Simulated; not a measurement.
# BH₆NSi₂: single points with varied inputs, part 2 of 2

Gaussian basis; the settings change from run to run. Earlier steps stand in the parts before.

### Step 7. PBEsol/aug-pcseg-2

Options: a point charge of 0.50 e beside it, D3(BJ) with three-body dispersion, relativity set to scalar.

Input file in.yaml:

```yaml
crystal:
  periodic: [false, false, false]
  atoms:
    - {symbol: Si, position_ang: [-1.417372, 0.853242, -0.806393]}
    - {symbol: Si, position_ang: [-0.140907, -0.742570, 0.318918]}
    - {symbol: B, position_ang: [1.374443, -0.360196, 1.467599]}
    - {symbol: N, position_ang: [1.608966, -0.580698, 0.133379]}
    - {symbol: H, position_ang: [-1.465337, 0.596615, -2.273105]}
    - {symbol: H, position_ang: [-2.813842, 0.837793, -0.290652]}
    - {symbol: H, position_ang: [-0.834516, 2.202891, -0.579717]}
    - {symbol: H, position_ang: [-0.643073, -2.127674, 0.092947]}
    - {symbol: H, position_ang: [2.017774, -0.115951, 2.435061]}
    - {symbol: H, position_ang: [2.396963, -0.614654, -0.495037]}
basis:
  gaussian: {orbitals: aug-pcseg-2, point_charges: [{charge: 0.50, position_ang: [5.764, 0.837, -0.185]}]}
hamiltonian: {xc: {name: PBEsol}, dispersion: d3bjatm, pseudopotentials: {relativity: scalar}}
output: {forces: true}
```

On the command line:

```
> dft run in.yaml --threads 2 --pin off --events-out ev --progress --plain --max-ram 4352MiB
```

Log, cut to the lines that bear on the results:

```text
Functional definition: PBEsol
  name "PBEsol"
  cite "Perdew et al., Phys. Rev. Lett. 100, 136406 (2008) doi:10.1103/PhysRevLett.100.136406"
  cite "Perdew, Burke & Ernzerhof, Phys. Rev. Lett. 77, 3865 (1996) doi:10.1103/PhysRevLett.77.3865"
  parent pbesol
[...]
1414 factors; their error is unknown
[...]
mean field -18001.45779790 eV, -661.5413722464 hartree, gradient 2.9e-5 eV, S^2 0.000000; 0 other end points of the search recorded, 0 dependent functions left out
[...]
reference -18001.45787206 eV, -661.5413749718 hartree; 23, 23 occupied and 307, 307 virtual orbitals, 1414 factors
Total energy: -18001.55044595 eV, -661.5447769994 hartree
Relativity: scalar
Atom 0 at    -1.417372     0.853242    -0.806393 Å, force     0.048745    -0.088615     0.066625 eV/Å
Atom 1 at    -0.140907    -0.742570     0.318918 Å, force    -0.443476     0.148024    -0.002067 eV/Å
Atom 2 at     1.374443    -0.360196     1.467599 Å, force    -0.168914    -0.019584     0.110837 eV/Å
Atom 3 at     1.608966    -0.580698     0.133379 Å, force     0.084824     0.042581     0.049048 eV/Å
Atom 4 at    -1.465337     0.596615    -2.273105 Å, force     0.016056    -0.042754    -0.151840 eV/Å
Atom 5 at    -2.813842     0.837793    -0.290652 Å, force    -0.121904    -0.018740     0.069652 eV/Å
Atom 6 at    -0.834516     2.202891    -0.579717 Å, force     0.084113     0.149016     0.032640 eV/Å
Atom 7 at    -0.643073    -2.127674     0.092947 Å, force     0.003628    -0.163256    -0.006731 eV/Å
Atom 8 at     2.017774    -0.115951     2.435061 Å, force     0.153837     0.059505     0.196460 eV/Å
Atom 9 at     2.396963    -0.614654    -0.495037 Å, force     0.328256    -0.082968    -0.388206 eV/Å
Dipole moment:     0.008006    -0.048368    -0.189247 e Å
```

It took 11 s on 2 threads of Arm Neoverse V1, shared host; peak memory 0.52 GiB.

Largest force 0.515 eV/Å, dipole 0.94 D.

### Step 8. wB97X/cc-pVTZ-DK

Set apart from the defaults: a point charge of 1.00 e beside it, the search for lower states set to full.

Edit in.yaml of step 7 so:

```diff
@@ -14,4 +14,5 @@
 basis:
-  gaussian: {orbitals: aug-pcseg-2, point_charges: [{charge: 0.50, position_ang: [5.764, 0.837, -0.185]}]}
-hamiltonian: {xc: {name: PBEsol}, dispersion: d3bjatm, pseudopotentials: {relativity: scalar}}
+  gaussian: {orbitals: cc-pVTZ-DK, point_charges: [{charge: 1.00, position_ang: [5.522, -0.307, 0.218]}]}
+hamiltonian: {xc: {name: wB97X}}
+scf: {lower_state_search: full}
 output: {forces: true}
```

Launched as before.

Log, cut to the lines that bear on the results:

```text
Functional definition: wB97X
  name "wB97X"
  cite "Chai & Head-Gordon, J. Chem. Phys. 128, 084106 (2008) doi:10.1063/1.2834918"
  cite "Becke, J. Chem. Phys. 107, 8554 (1997) doi:10.1063/1.475007"
[...]
  # The coefficients of nought are those of the uniform gas.
[...]
      + exact_x_lr(omega)
[...]
      + integral(e_c_pw_opposite_spin*poly(b97_u_opposite, 1, cos1, cos2, cos3, cos4))
1321 factors; their error is unknown
296 factors; integrals over basis functions are off by at most 1.3e-5 eV
[...]
mean field -18053.61927423 eV, -663.4582711452 hartree, gradient 3.7e-5 eV, S^2 0.000000; 0 other end points of the search recorded, 0 dependent functions left out
[...]
reference -18053.61923385 eV, -663.4582696614 hartree; 23, 23 occupied and 189, 189 virtual orbitals, 1321 factors
Total energy: -18053.61923385 eV, -663.4582696614 hartree
Relativity: scalar
Atom 0 at    -1.417372     0.853242    -0.806393 Å, force    -0.248260     0.221374    -0.097944 eV/Å
Atom 1 at    -0.140907    -0.742570     0.318918 Å, force    -0.445386    -0.074507     0.077703 eV/Å
Atom 2 at     1.374443    -0.360196     1.467599 Å, force    -0.361390    -0.006177     0.273844 eV/Å
Atom 3 at     1.608966    -0.580698     0.133379 Å, force     0.868605    -0.021336    -0.419707 eV/Å
Atom 4 at    -1.465337     0.596615    -2.273105 Å, force     0.081441    -0.055385     0.102741 eV/Å
Atom 5 at    -2.813842     0.837793    -0.290652 Å, force     0.127415    -0.046179     0.014270 eV/Å
Atom 6 at    -0.834516     2.202891    -0.579717 Å, force     0.036566    -0.074620     0.015947 eV/Å
Atom 7 at    -0.643073    -2.127674     0.092947 Å, force     0.116144     0.069424     0.074042 eV/Å
Atom 8 at     2.017774    -0.115951     2.435061 Å, force     0.093643     0.002963    -0.019671 eV/Å
Atom 9 at     2.396963    -0.614654    -0.495037 Å, force    -0.245427    -0.024933    -0.107218 eV/Å
Dipole moment:    -0.250526    -0.005766    -0.219957 e Å
```

Wall time 16 s (2 threads of Arm Neoverse V1, shared host); peak memory 0.66 GiB.

Largest force 0.965 eV/Å, dipole 1.60 D.

### Step 9. B2PLYP/cc-pVDZ

Options: atoms shaken by 0.08 Å.

Input file in.yaml:

```yaml
crystal:
  periodic: [false, false, false]
  atoms:
    - {symbol: Si, position_ang: [-1.363783, 0.804021, -0.763608]}
    - {symbol: Si, position_ang: [-0.136719, -0.680242, 0.158336]}
    - {symbol: B, position_ang: [1.434008, -0.356334, 1.589600]}
    - {symbol: N, position_ang: [1.583466, -0.695356, 0.194688]}
    - {symbol: H, position_ang: [-1.496812, 0.588935, -2.105703]}
    - {symbol: H, position_ang: [-2.604472, 0.743753, -0.352260]}
    - {symbol: H, position_ang: [-0.748574, 2.155461, -0.490150]}
    - {symbol: H, position_ang: [-0.765840, -2.045895, 0.174448]}
    - {symbol: H, position_ang: [2.027740, -0.026791, 2.460952]}
    - {symbol: H, position_ang: [2.464102, -0.764963, -0.547879]}
basis:
  gaussian: {orbitals: cc-pVDZ}
hamiltonian: {xc: {name: B2PLYP}}
output: {forces: true}
```

Same command.

Log, cut to the lines that bear on the results:

```text
Functional definition: B2PLYP
  name "B2PLYP"
  cite "Grimme, J. Chem. Phys. 124, 034108 (2006) doi:10.1063/1.2148954"
  cite "Becke, Phys. Rev. A 38, 3098 (1988) doi:10.1103/PhysRevA.38.3098"
  cite "Lee, Yang & Parr, Phys. Rev. B 37, 785 (1988) doi:10.1103/PhysRevB.37.785"
[...]
895 factors; integrals over basis functions are off by at most 1.2e-3 eV
[...]
mean field -18003.29218687 eV, -661.6087847976 hartree, gradient 9.1e-6 eV, S^2 0.000000; 0 other end points of the search recorded, 0 dependent functions left out
12 core orbitals not correlated: weight in the atoms' cores, before any rotation towards them, 1.000 or more for the frozen orbitals, at most 0.000 for the correlated occupied ones
reference -18003.29237437 eV, -661.6087916881 hartree; 11, 11 occupied and 71, 71 virtual orbitals, 895 factors
second order -15.60831480 eV of doubles, -0.00000000 eV of singles
[...]
Atom 0 at    -1.363783     0.804021    -0.763608 Å, force     3.167037     3.073659    -0.342615 eV/Å
Atom 1 at    -0.136719    -0.680242     0.158336 Å, force     0.771770    -2.416086     3.529919 eV/Å
Atom 2 at     1.434008    -0.356334     1.589600 Å, force    -2.886810    -1.239669    -5.537029 eV/Å
Atom 3 at     1.583466    -0.695356     0.194688 Å, force     4.760230     0.370880    -0.734153 eV/Å
Atom 4 at    -1.496812     0.588935    -2.105703 Å, force    -0.041682    -0.288652    -3.170998 eV/Å
Atom 5 at    -2.604472     0.743753    -0.352260 Å, force    -4.570592    -0.202419     1.984628 eV/Å
Atom 6 at    -0.748574     2.155461    -0.490150 Å, force    -0.203584    -0.157209    -0.143658 eV/Å
Atom 7 at    -0.765840    -2.045895     0.174448 Å, force     0.100095     0.061332    -0.211003 eV/Å
Atom 8 at     2.027740    -0.026791     2.460952 Å, force     1.569251     0.630768     2.167354 eV/Å
Atom 9 at     2.464102    -0.764963    -0.547879 Å, force    -2.665715     0.167395     2.457555 eV/Å
Dipole moment:     0.226386     0.009054    -0.238098 e Å
```

Run time: 7.5 s. Hardware: 2 threads of Arm Neoverse V1, shared host.

Largest force 6.366 eV/Å, dipole 1.58 D.

### Step 10. PBEsol/aug-pcseg-2

Set apart from the defaults: charge +1, multiplicity 2, atoms shaken by 0.15 Å.

Input file in.yaml:

```yaml
crystal:
  periodic: [false, false, false]
  atoms:
    - {symbol: Si, position_ang: [-1.176086, 0.706052, -0.721422]}
    - {symbol: Si, position_ang: [0.114865, -0.959045, 0.312246]}
    - {symbol: B, position_ang: [1.469742, -0.441591, 1.515835]}
    - {symbol: N, position_ang: [1.761517, -0.931321, 0.142880]}
    - {symbol: H, position_ang: [-1.914750, 0.725811, -2.384272]}
    - {symbol: H, position_ang: [-2.887781, 0.669897, -0.245435]}
    - {symbol: H, position_ang: [-0.867705, 2.274423, -0.302867]}
    - {symbol: H, position_ang: [-0.661444, -1.850209, -0.043826]}
    - {symbol: H, position_ang: [2.046894, -0.142993, 2.361724]}
    - {symbol: H, position_ang: [2.258097, -0.578315, -0.238766]}
basis:
  gaussian: {orbitals: aug-pcseg-2}
total_charge: 1
magnetization: {spin_polarized: true, initial_magnetization: 1}
hamiltonian: {xc: {name: PBEsol}}
```

Launched as before.

Log:

```text
Functional definition: PBEsol
  name "PBEsol"
  cite "Perdew et al., Phys. Rev. Lett. 100, 136406 (2008) doi:10.1103/PhysRevLett.100.136406"
  cite "Perdew, Burke & Ernzerhof, Phys. Rev. Lett. 77, 3865 (1996) doi:10.1103/PhysRevLett.77.3865"
  parent pbesol
  exchange = pbesol_x
  correlation = pbesol_c
1414 factors; their error is unknown
mean field evaluation 1: about -17925.4700 eV, gradient 8.0e1 eV
mean field evaluation 2: about -17586.7587 eV, gradient 1.7e2 eV
mean field evaluation 4: about -17858.3832 eV, gradient 8.7e1 eV
mean field evaluation 8: about -17954.2199 eV, gradient 7.1e-1 eV
mean field evaluation 16: about -17954.1940 eV, gradient 1.9e-5 eV
mean field evaluation 32: about -17954.1748 eV, gradient 6.8e-1 eV
mean field -17954.19403893 eV, -659.8044611410 hartree, gradient 1.3e-5 eV, S^2 0.759302; 5 other end points of the search recorded, 0 dependent functions left out
reference -17954.19410327 eV, -659.8044635052 hartree; 23, 22 occupied and 307, 308 virtual orbitals, 1414 factors
Total energy: -17954.19410327 eV, -659.8044635052 hartree
```

Wall time 78 s (2 threads of Arm Neoverse V1, shared host); peak memory 1.5 GiB.

⟨S²⟩ 0.759.

### Step 11. All runs side by side

```csv
level,charge,multiplicity,geometry,functions,energy (eV),time
revPBE/x2c-TZVPPall,-1,2,relaxed,230,-18050.331,6 s
wB97/aug-pcseg-2,0,1,shaken,330,-18007.582,27 s
revPBE0/cc-pVTZ,0,1,relaxed,212,-18016.563,3.7 s
HSE06/aug-cc-pVDZ,0,3,relaxed,154,-18005.023,21 s
RPBE/6-31++G**,0,1,shaken,120,-18016.814,3 s
PBEsol/aug-pcseg-2,0,1,"relaxed, point charge",330,-18001.550,11 s
wB97X/cc-pVTZ-DK,0,1,"relaxed, point charge",212,-18053.619,16 s
B2PLYP/cc-pVDZ,0,1,shaken,94,-18007.507,7.5 s
PBEsol/aug-pcseg-2,1,2,shaken,330,-17954.194,78 s
```

### Step 12. Results

This closing draws on all 2 parts.

| quantity | value |
| --- | --- |
| runs | 9 |
| quickest | RPBE/6-31++G**, 3 s |
| slowest | PBEsol/aug-pcseg-2, 78 s |

The runs differ in state or geometry as well as level, so their energies can't be set against each other. Run time spans a factor of 26, from RPBE/6-31++G** to PBEsol/aug-pcseg-2. The jobs differ in tasks and options as well as level.
